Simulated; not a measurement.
# TlCoCl3: a trial structure relaxed, part 2 of 3

Where does TlCoCl3 go from the start given, structure listed in a database for this formula (P6_3/mmc, No. 194)?

DFT PBE, scalar-relativistic, plane waves, PAW. Earlier steps stand in the parts before.

**3. The relaxation**

input.yaml

```yaml
crystal:
  lattice:
    - [6.8951280708, 0.0, 0.0]
    - [-3.4475640354, 5.9713560716, 0.0]
    - [0.0, 0.0, 5.91675637]
  atoms:
    - { symbol: Tl, position: [0.33333333, 0.66666667, 0.25] }
    - { symbol: Tl, position: [0.66666667, 0.33333333, 0.75] }
    - { symbol: Co, position: [0.0, 0.0, 0.5], spin: 2.71 }
    - { symbol: Co, position: [0.0, 0.0, 0.0], spin: 2.71 }
    - { symbol: Cl, position: [0.83816925, 0.6763385, 0.25], spin: 0.14 }
    - { symbol: Cl, position: [0.83816925, 0.16183075, 0.25], spin: 0.14 }
    - { symbol: Cl, position: [0.6763385, 0.83816925, 0.75], spin: 0.14 }
    - { symbol: Cl, position: [0.16183075, 0.3236615, 0.75], spin: 0.14 }
    - { symbol: Cl, position: [0.3236615, 0.16183075, 0.25], spin: 0.14 }
    - { symbol: Cl, position: [0.16183075, 0.83816925, 0.75], spin: 0.14 }
basis:
  ecutwfc: 420
kpoints:
  mp_grid: { grid: [6, 6, 6] }
hamiltonian:
  xc: pbe
scf:
  occupations: { method: gaussian, width: 0.1 }
output:
  forces: true
  stress: true
  eigenvalues: true
  populations: true
  write_density: true
  write_potential: true
  elf: true
  volumetric_format: npy
magnetization:
  spin_polarized: true
relax:
  adjacent_minimum: "off"
  f_tol: 0.01
  max_steps: 80
  cell: { stress_tol: 0.05 }
```

On the command line:

```bash
dft run input.yaml --threads 1 --pin off --max-ram 2560MiB --backend cpu --events-out ev --progress --plain --runs-dir out
```

Log:

```text
Warning: RAYON_NUM_THREADS=1 ignored (pool sized by the plan → 1); use --threads N
Engine: dft, aarch64-unknown-linux-gnu
Pseudopotentials: kind: paw
Pseudopotential: Tl, paw, valence charge 13, recommended cutoff 420 eV (normal), Tl.paw
Pseudopotential: Co, paw, valence charge 17, recommended cutoff 420 eV (normal), Co.paw
Pseudopotential: Cl, paw, valence charge 7, recommended cutoff 420 eV (normal), Cl.paw
Functional definition: PBE
  parameter kappa = 0.804
  parameter beta = 0.06672455060314922
  exchange = pbe_x(kappa = kappa, mu = beta*pi^2/3)
  correlation = pbe_c(beta = beta)
Crystal: 10 atoms, lattice volume = 243.612 Å³
Basis set: ecut = 420 eV, 4723 PW (Γ), exchange–correlation on 96×96×80 points (8 copies of the dense FFT grid, shifted against one another)
Bands: 65, of which v1, the nominal top of the filled ones, is band 51 counted from 1 (50 counted from 0)
Symmetry: 24 space group operations
Space group: P63/mmc (ITA 194), of the structure as read, at distance tolerance 6.2e-5 Å
Magnetic group: BNS 194.263 (UNI 1493), of the structure as read, at distance tolerance 6.2e-5 Å
k-points: 28 of 216
Non-local potential: Tl, projectors of the file, l = 0: 2, l = 1: 2, l = 2: 2, l = 3: 1
Non-local potential: Co, projectors of the file, l = 0: 3, l = 1: 2, l = 2: 3, l = 3: 1
Non-local potential: Cl, projectors of the file, l = 0: 2, l = 1: 2, l = 2: 2
PAW form: soft (Blöchl's): semilocal exchange-correlation on the pseudo side does not see the compensation charge
PAW one-centre angular grid: Tl, 590 points (default); XC on 64 Gauss nodes
PAW one-centre angular grid: Co, 590 points (default); XC on 64 Gauss nodes
PAW one-centre angular grid: Cl, 110 points (default); XC on 64 Gauss nodes
Initial density: superposition of atomic densities (chi_scale 0.1, normalization cell, long waves kept (reshape's long-wave potential 0.03 eV rms))
Starting moments: Σ|m| = 6.26 μB on 8 of 10 sites
Initial wavefunctions: pseudopotential atomic-orbital guess
Functional: x = pbe(κ = 0.804, μ = 0.2195149727645171), c = pbe(β = 0.06672455060314922)
SCF iter   1: F=—  HF=-39626.637908 eV  |F-HF|=—  |Δ(HF+E_count)|=         —  Δρ=7.06e-2 (↑4.68e-2 ↓7.06e-2)  dr2=3.56e1  dr2_m=4.76e-1  M=5.645 μB ∫|m|=5.646 μB  β_m=0.30  ethr=3.10e-3  ⟨swp⟩=8.8  Hψ=15060  notcnv=0
Mixer restart at iter 1: flushing history
preconditioner: auto → Kerker (q_TF=auto, 2.360 Å⁻¹)  [metal: Δε(μ)=0.012 eV  Ē_g=10.934 eV  σ=0.100 eV  W_gap=0.07  n_scr=58 (ndim 8)  ℏωp=22.1 eV  f_vac=0.010  D(μ)=12.26/eV (n_scr^D=130)]
spin=Collinear: Kerker preconditioning applied to the charge; magnetization (m = ρ↑ − ρ↓) channel mixes plain (no charge-response kernel on spin).
SCF iter   2: F=—  HF=-39625.502335 eV  |F-HF|=—  |Δ(HF+E_count)|=    1.14e0  Δρ=2.52e-2 (↑1.80e-2 ↓2.52e-2)  dr2=8.26e0  dr2_m=1.08e-1  M=5.916 μB ∫|m|=5.937 μB  β_m=0.37  ethr=3.10e-3  ⟨swp⟩=3.0  Hψ=8022  notcnv=0  defer=249
SCF iter   3: F=—  HF=-39624.913599 eV  |F-HF|=—  |Δ(HF+E_count)|=   5.89e-1  Δρ=1.30e-2 (↑8.97e-3 ↓1.30e-2)  dr2=2.04e0  dr2_m=3.91e-2  M=5.944 μB ∫|m|=6.000 μB  β_m=0.53  ethr=3.10e-3  ⟨swp⟩=3.7  Hψ=6879  notcnv=0  defer=251
SCF iter   4: F=—  HF=-39624.928489 eV  |F-HF|=—  |Δ(HF+E_count)|=   1.49e-2  Δρ=1.10e-2 (↑4.43e-3 ↓1.10e-2)  dr2=3.37e-1  dr2_m=3.77e-2  M=5.993 μB ∫|m|=6.098 μB  β_m=0.77  ethr=2.00e-3  ⟨swp⟩=3.0  Hψ=7267  notcnv=0  defer=260
SCF iter   5: F=—  HF=-39625.165260 eV  |F-HF|=—  |Δ(HF+E_count)|=   2.37e-1  Δρ=3.42e-3 (↑9.53e-4 ↓3.42e-3)  dr2=4.51e-2  dr2_m=5.63e-3  M=6.000 μB ∫|m|=6.108 μB  β_m=0.86  ethr=3.30e-4  ⟨swp⟩=2.0  Hψ=7347  notcnv=0  defer=260
SCF iter   6: F=—  HF=-39625.168176 eV  |F-HF|=—  |Δ(HF+E_count)|=         —  Δρ=1.02e-3 (↑1.02e-3 ↓5.98e-4)  dr2=5.40e-3  dr2_m=3.58e-4  M=6.000 μB ∫|m|=6.104 μB  β_m=0.86  ethr=4.42e-5  ⟨swp⟩=2.6  Hψ=6089  notcnv=0  defer=252
Mixer restart at iter 6: flushing history
SCF iter   7: F=—  HF=-39625.169458 eV  |F-HF|=—  |Δ(HF+E_count)|=   1.28e-3  Δρ=3.62e-4 (↑3.04e-4 ↓3.62e-4)  dr2=1.77e-3  dr2_m=1.25e-5  M=6.000 μB ∫|m|=6.104 μB  β_m=0.93  ethr=5.29e-6  ⟨swp⟩=2.0  Hψ=6220  notcnv=0  defer=252
SCF iter   8: F=—  HF=-39625.170182 eV  |F-HF|=—  |Δ(HF+E_count)|=   7.23e-4  Δρ=6.33e-4 (↑5.53e-4 ↓6.33e-4)  dr2=2.36e-3  dr2_m=1.17e-5  M=6.000 μB ∫|m|=6.104 μB  β_m=0.77  ethr=1.73e-6  ⟨swp⟩=2.0  Hψ=6664  notcnv=0  defer=252
SCF iter   9: F=—  HF=-39625.169834 eV  |F-HF|=—  |Δ(HF+E_count)|=   3.48e-4  Δρ=1.90e-4 (↑1.90e-4 ↓1.50e-4)  dr2=2.41e-4  dr2_m=2.28e-6  M=6.000 μB ∫|m|=6.105 μB  β_m=0.88  ethr=1.73e-6  ⟨swp⟩=2.0  Hψ=6531  notcnv=0  defer=252
SCF iter  10: F=—  HF=-39625.169893 eV  |F-HF|=—  |Δ(HF+E_count)|=   5.92e-5  Δρ=1.01e-4 (↑6.62e-5 ↓1.01e-4)  dr2=5.76e-5  dr2_m=9.62e-7  M=6.000 μB ∫|m|=6.105 μB  β_m=0.94  ethr=2.36e-7  ⟨swp⟩=2.0  Hψ=5117  notcnv=0  defer=252
SCF iter  11: F=—  HF=-39625.169920 eV  |F-HF|=—  |Δ(HF+E_count)|=   2.67e-5  Δρ=1.41e-5 (↑8.23e-6 ↓1.41e-5)  dr2=1.57e-6  dr2_m=4.85e-8  M=6.000 μB ∫|m|=6.104 μB  β_m=0.97  ethr=5.64e-8  ⟨swp⟩=2.1  Hψ=5543  notcnv=0  defer=252
SCF iter  12: F=—  HF=-39625.169921 eV  |F-HF|=—  |Δ(HF+E_count)|=   6.21e-7  Δρ=9.69e-6 (↑6.67e-6 ↓9.69e-6)  dr2=7.36e-7  dr2_m=8.30e-9  M=6.000 μB ∫|m|=6.104 μB  β_m=0.99  ethr=1.54e-9  ⟨swp⟩=2.6  Hψ=6298  notcnv=0  defer=252
SCF iter  13: F=—  HF=-39625.169921 eV  |F-HF|=—  |Δ(HF+E_count)|=   1.82e-8  Δρ=3.84e-6 (↑1.18e-6 ↓3.84e-6)  dr2=4.88e-8  dr2_m=6.47e-9  M=6.000 μB ∫|m|=6.104 μB  β_m=0.99  ethr=7.22e-10  ⟨swp⟩=2.1  Hψ=5205  notcnv=0  defer=252
SCF iter  14: F=-39625.169921 eV  HF=-39625.169921 eV  |F-HF|=1.80e-9  |Δ(HF+E_count)|=   2.11e-8  Δρ=1.32e-6 (↑7.10e-7 ↓1.32e-6)  dr2=9.15e-9  dr2_m=3.51e-10  M=6.000 μB ∫|m|=6.104 μB  ethr=4.79e-11  ⟨swp⟩=14.2  Hψ=24303  notcnv=0
SCF 1 converged in 14 iterations: F = -39625.169921 eV  dr2 = 9.15e-9
relax step   1: F+E_penalty+E_count = -39625.16992089 eV  Δ(F+E_penalty+E_count) = +0.000e0 eV  max|allowed force component| = 1.485e-1 eV/Å  Δτ_max = 0.0000 Å  P = +0.237 GPa  Ω = 243.612 Å³  (14 SCF iters, dr2 threshold 1.00e-7 eV, accepted)
[... 18 lines left out ...]
relax step   2: F+E_penalty+E_count = -39625.20200924 eV  Δ(F+E_penalty+E_count) = -3.209e-2 eV  max|allowed force component| = 9.408e-3 eV/Å  Δτ_max = 0.0361 Å  P = +0.132 GPa  Ω = 249.921 Å³  energy of the carried Pulay correction = -1.210e-3 eV  (9 SCF iters, dr2 threshold 1.00e-6 eV, accepted)
[... 14 lines left out ...]
relax step   3: F+E_penalty+E_count = -39625.20383960 eV  Δ(F+E_penalty+E_count) = -1.830e-3 eV  max|allowed force component| = 7.978e-3 eV/Å  Δτ_max = 0.0041 Å  P = +0.045 GPa  Ω = 251.279 Å³  energy of the carried Pulay correction = -1.467e-3 eV  (8 SCF iters, dr2 threshold 1.46e-7 eV, accepted)
[... 13 lines left out ...]
relax step   4: F+E_penalty+E_count = -39625.20388028 eV  Δ(F+E_penalty+E_count) = -4.068e-5 eV  max|allowed force component| = 1.574e-3 eV/Å  Δτ_max = 0.0003 Å  P = +0.008 GPa  Ω = 251.601 Å³  energy of the carried Pulay correction = -1.527e-3 eV  (8 SCF iters, dr2 threshold 1.06e-8 eV, accepted)
[... 16 lines left out ...]
relax step   5: F+E_penalty+E_count = -39625.20557328 eV  Δ(F+E_penalty+E_count) = -1.693e-3 eV  max|allowed force component| = 1.546e-3 eV/Å  Δτ_max = 0.0000 Å  P = +0.013 GPa  Ω = 251.601 Å³  stress off target by 1.51e-2 GPa  SCF on the basis re-selected at this cell (its energy is not comparable with the rows above)  (11 SCF iters)
basis re-selected at this cell: Δ(F+E_penalty+E_count) = -1.693e-3 eV, ΔP = +0.005 GPa vs the last step (what re-selecting the basis moved, of the pressure what is left beyond the Pulay correction that the steps carried, after the strain that the cell walked since its last selection, with what the two solves' SCF thresholds leave and, on support functions, any second-order correction that the steps lacked; it is no measure of the basis error at this ecutwfc). This SCF's stress stands 1.51e-2 GPa from its target on what of the cell is left free (relax.cell.stress_tol is 5.00e-2 GPa) and its largest allowed force component is 1.55e-3 eV/Å (relax.f_tol is 1.00e-2 eV/Å): within both
SCF converged after 11 iterations
Magnetization: 6.0000 μB (54.0000 up, 48.0000 down)
Absolute magnetization: 6.1052 μB (∫|ρ↑−ρ↓|, with the PAW one-centre terms)
Spin contamination: 0.0172 ħ² per cell (⟨S²⟩ above its minimum at these occupations)
Per-site moments (μB) at R_I (Å): [(0.012356205649691952, 1.4514912396957054), (0.01235620564969199, 1.4514912396957054), (2.4610156425321255, 1.000340188569473), (2.4610156425321223, 1.0003401885694734), (0.12812423317545688, 1.0003401885694738), (0.12812423317545693, 1.0003401885694736), (0.12812423317545693, 1.0003401885694738), (0.1281242331754568, 1.000340188569473), (0.12812423317545713, 1.0003401885694734), (0.1281242331754569, 1.0003401885694736)]
Free energy (F): -39625.205573 eV
Harris-Foulkes:  -39625.205573 eV  (|F-HF|=2.47e-10)
Internal energy: -39625.162213 eV  (E = F + TS)
E sigma→0 (E₀):  -39625.183893 eV
Entropy (-TS):   -0.043360 eV (-4.336 meV/atom)
Fermi energy:    5.261651 eV
--- Per-component energies (eV) ---
  E_band       = -1093.357573
  E_kinetic    = 2514.030092
  E_local      = -14139.885949  (includes V_loc(G=0)·N_el)
  E_nonlocal   = 1736.472802
  E_hartree    = 5857.585193
  E_xc         = -1413.939683
  E_vxc        = -1414.551008  (∫ρ·V_xc dr)
  E_paw        = -27316.350330  (= ΣΔE_a)
  E_vpaw       = -1504.594852  (= ΣTr[D̂ρ^β])
  E_aug_tail   = 0.000793  (compensation charges beyond the density's cutoff)
  E_ewald      = -6863.075131
  E_smearing   = -0.043360  (= −TS)
  E_closure    = 0.000000  (closes the sum)
  Σ components = -39625.205573   (vs F -39625.205573, Δ=0.00e0)
--- Forces (eV/Å), atoms counted from 1 ---
  atom   1  Tl    -0.00000000     0.00000000     0.00000000
  atom   2  Tl     0.00000000     0.00000000     0.00000000
  atom   3  Co    -0.00000000    -0.00000000     0.00000000
  atom   4  Co    -0.00000000    -0.00000000     0.00000000
  atom   5  Cl     0.00000000    -0.00154557     0.00000000
  atom   6  Cl    -0.00133850     0.00077279     0.00000000
  atom   7  Cl    -0.00133850    -0.00077279     0.00000000
  atom   8  Cl     0.00000000     0.00154557     0.00000000
  atom   9  Cl     0.00133850     0.00077279     0.00000000
  atom  10  Cl     0.00133850    -0.00077279     0.00000000
  max |Σ_I F_I| component: 1.08e-18 eV/Å
--- Stress (GPa, compression-positive) ---
        0.015059      -0.000000       0.000000
        0.000000       0.015059       0.000000
        0.000000       0.000000       0.009415
  P = ⅓ Tr σ = 0.0132 GPa (0.132 kbar)
--- Band table (eV; the first three rows and the last of 56) ---
  k-point 0 ↑: bands = ["-91.1876", "-91.1858", "-54.6814", "-54.6557", "-54.3615", "-54.3615", "-54.3591", "-54.3591", "-10.3173", "-9.6185", "-9.5616", "-9.5616", "-9.3646", "-9.3646", "-5.4593", "-5.4593", "-5.4529", "-5.4460", "-5.4460", "-5.4438", "-5.4252", "-5.4252", "-5.4124", "-5.4124", "-0.9027", "-0.1273", "0.1407", "0.5180", "0.5180", "0.9818", "1.1679", "1.1679", "1.2750", "1.5226", "1.5226", "1.5507", "1.5507", "1.6230", "1.6230", "2.3827", "2.9025", "3.0202", "3.0202", "3.0270", "3.2286", "3.2286", "3.3284", "3.5830", "3.6058", "3.6058", "4.3947", "4.3947", "4.9394", "4.9394", "7.8923", "9.2656", "9.6897", "9.6897", "10.0394", "10.0394", "10.2978", "11.3164", "11.9745", "12.9277", "12.9277"]
[... 3 lines left out ...]
--- Relaxed structure (4 steps of the walk, 4 accepted, 1 SCFs on fresh bases) ---
  F+E_penalty+E_count = -39625.20557328 eV   max|allowed force component| = 1.546e-3 eV/Å   (the final SCF, on the basis selected at the relaxed cell)
  cell:  # Å, volume = 251.6014 Å³
    - [7.034677483877239, 5.530952999796381e-38, 0.0]
    - [-3.5173387419386195, 6.092209408468085, 0.0]
    - [0.0, 0.0, 5.870755642582411]
  atoms:
    - { symbol: Tl, position: [0.3333333333333333, 0.6666666666666666, 0.24999999999999997] }
    - { symbol: Tl, position: [0.6666666666666666, 0.3333333333333333, 0.7499999999999998] }
    - { symbol: Co, position: [-2.707864300313527e-19, -2.3966865323611613e-19, 0.49999999999999994] }
    - { symbol: Co, position: [-2.707864300313527e-19, -2.3966865323611613e-19, -3.776359076354877e-36] }
    - { symbol: Cl, position: [0.8415597406215272, 0.6831194812430543, 0.24999999999999997] }
    - { symbol: Cl, position: [0.8415597406215272, 0.15844025937847273, 0.24999999999999997] }
    - { symbol: Cl, position: [0.6831194812430543, 0.841559740621527, 0.7499999999999998] }
    - { symbol: Cl, position: [0.15844025937847273, 0.31688051875694545, 0.7499999999999998] }
    - { symbol: Cl, position: [0.31688051875694556, 0.15844025937847273, 0.24999999999999997] }
    - { symbol: Cl, position: [0.15844025937847273, 0.841559740621527, 0.7499999999999998] }
--- Löwdin populations: 10 sites ---
  site symbol       q [e]    m [muB]
     0     Tl     12.6104     0.0266
     1     Tl     12.6104     0.0266
     2     Co     16.0298     2.4434
     3     Co     16.0298     2.4434
     4     Cl      7.3872     0.1802
     5     Cl      7.3872     0.1802
     6     Cl      7.3872     0.1802
     7     Cl      7.3872     0.1802
     8     Cl      7.3872     0.1802
     9     Cl      7.3872     0.1802
  spilling = 0.003885 (of n_electrons = 102.000000)
```

Wall time 6.8 min (1 thread of Arm Neoverse V2, shared host); peak memory 0.97 GiB.

Relaxation path:

```
step  E - E(step 1) (eV/cell)  largest force component (eV/Å)  pressure (GPa)  volume (Å³)
   1                   0.0000                          0.1485            0.24       243.61
   2                  -0.0321                          0.0094            0.13       249.92
   3                  -0.0339                          0.0080            0.04       251.28
   4                  -0.0340                          0.0016            0.01       251.60
   5                  -0.0357                          0.0015            0.01       251.60
```

Step 1 is the start. Step 5 repeats the geometry before it on a plane-wave basis chosen anew for that cell, so its energy need not be comparable with the rows above.

|  | before | after | change |
| --- | --- | --- | --- |
| a (Å) | 6.895 | 7.035 | +2.0 % |
| b (Å) | 6.895 | 7.035 | +2.0 % |
| c (Å) | 5.917 | 5.871 | -0.8 % |
| volume (Å³/atom) | 24.36 | 25.16 | +3.3 % |
| shortest distance (Å) | 2.434 | 2.425 | -0.4 % |
| space group (0.01 Å) | P6_3/mmc | P6_3/mmc | same |

Forces and stress were held to the start's 24 operations: a distortion of lower symmetry was not tested.

Site by site:

```
atom  moment in the atom's sphere (μB)  Löwdin electrons
 Tl1                              0.01             12.61
 Tl2                              0.01             12.61
 Co3                              2.46             16.03
 Co4                              2.46             16.03
 Cl5                              0.13              7.39
 Cl6                              0.13              7.39
 Cl7                              0.13              7.39
 Cl8                              0.13              7.39
 Cl9                              0.13              7.39
Cl10                              0.13              7.39
```

The Löwdin counts miss 0.40 of the 102 electrons, which the atomic orbitals do not span, so they are no charges.

Density in a lattice plane of the grid's cell (edges 7.03 and 7.03 Å, at 0.250 of the third edge), which holds Tl and Cl.

Ten even steps from ' ' (0.02 e/Å³) to '@' (7.97 e/Å³):
```
                                                
                                                
                                                
                ........                ........
              ::--==--::              ..::::::..
            ::++%%%%==..            ....    ::..
          ..==%%@@**--..          ..::..  ....  
          ::==++++--..            ..::::::..    
          ..::::..                  ....        
                                                
                                                
                                                
                                                
                  ..                        ..  
              ..::::..                  ..::::..
            ........::              ........::..
          ..::    ....              ::..  ..::..
          ..::..::..              ..::........  
          ........                ........      
                                                
```
Columns run along the first of these edges and rows up along the second, over one cell in 24 and 20 even steps from the bottom left corner. Atoms in the plane (fractional): Tl at (0.33, 0.67), Cl at (0.84, 0.68), Cl at (0.84, 0.16), Cl at (0.32, 0.16).

ELF in the same plane.

Values, 12 rows by 12 columns:
```
0.20 0.08 0.16 0.20 0.05 0.14 0.14 0.05 0.20 0.16 0.08 0.20
0.68 0.16 0.02 0.12 0.36 0.43 0.36 0.12 0.02 0.16 0.68 0.80
0.83 0.20 0.12 0.42 0.23 0.23 0.43 0.12 0.20 0.83 0.77 0.76
0.78 0.05 0.36 0.23 0.26 0.23 0.36 0.05 0.78 0.87 0.30 0.87
0.18 0.14 0.43 0.23 0.23 0.43 0.14 0.18 0.85 0.88 0.88 0.84
0.02 0.14 0.36 0.43 0.36 0.14 0.02 0.12 0.68 0.79 0.68 0.13
0.17 0.05 0.12 0.12 0.05 0.18 0.12 0.02 0.09 0.09 0.03 0.13
0.78 0.20 0.02 0.20 0.78 0.85 0.68 0.09 0.01 0.09 0.68 0.84
0.83 0.16 0.16 0.83 0.87 0.88 0.79 0.09 0.09 0.78 0.88 0.87
0.68 0.08 0.68 0.77 0.30 0.88 0.68 0.03 0.68 0.88 0.30 0.76
0.20 0.20 0.80 0.76 0.87 0.84 0.13 0.13 0.84 0.87 0.76 0.80
0.14 0.20 0.68 0.83 0.78 0.18 0.02 0.17 0.78 0.83 0.68 0.20
```
Columns run along the first of these edges and rows up along the second, over one cell in 12 and 12 even steps from the bottom left corner. Atoms in the plane (fractional): Tl at (0.33, 0.67), Cl at (0.84, 0.68), Cl at (0.84, 0.16), Cl at (0.32, 0.16).

Both are smooth fields of the valence electrons: close to the nuclei they are not physical.

Spin density (up less down) in a lattice plane of the grid's cell (edges 7.03 and 7.03 Å, at 0.250 of the third edge), which holds Tl and Cl.

Ten even steps from ' ' (0.00 e/Å³) to '@' (0.08 e/Å³):
```
                                                
                                                
                                          ......
::..                                  ..==****==
::                                  ::++@@@@@@++
..                                ..--==::--==::
                                  ..::--==::....
                                  ..--**++::..  
                                ..::====::..    
                                ....::....      
                                ........        
                                                
                      ......            ....    
..            ........::....        ....::::....
::..      ..::--::::==--::..      ..::--==::::--
::        ::**++::++++--....    ..::==**++::**++
        ..**@@--::==--::..      ..::----..**@@==
        ::##@@++::......        ....::==##%%==..
        ::++**--..                ..--++**--    
        ..::::..                  ..::::..      
```
Columns run along the first of these edges and rows up along the second, over one cell in 24 and 20 even steps from the bottom left corner. Atoms in the plane (fractional): Tl at (0.33, 0.67), Cl at (0.84, 0.68), Cl at (0.84, 0.16), Cl at (0.32, 0.16).

Maxima of ELF outside the ion cores: 0.89 in the shell around Cl, 0.8 Å from Cl.

[end of part 2 of 3]
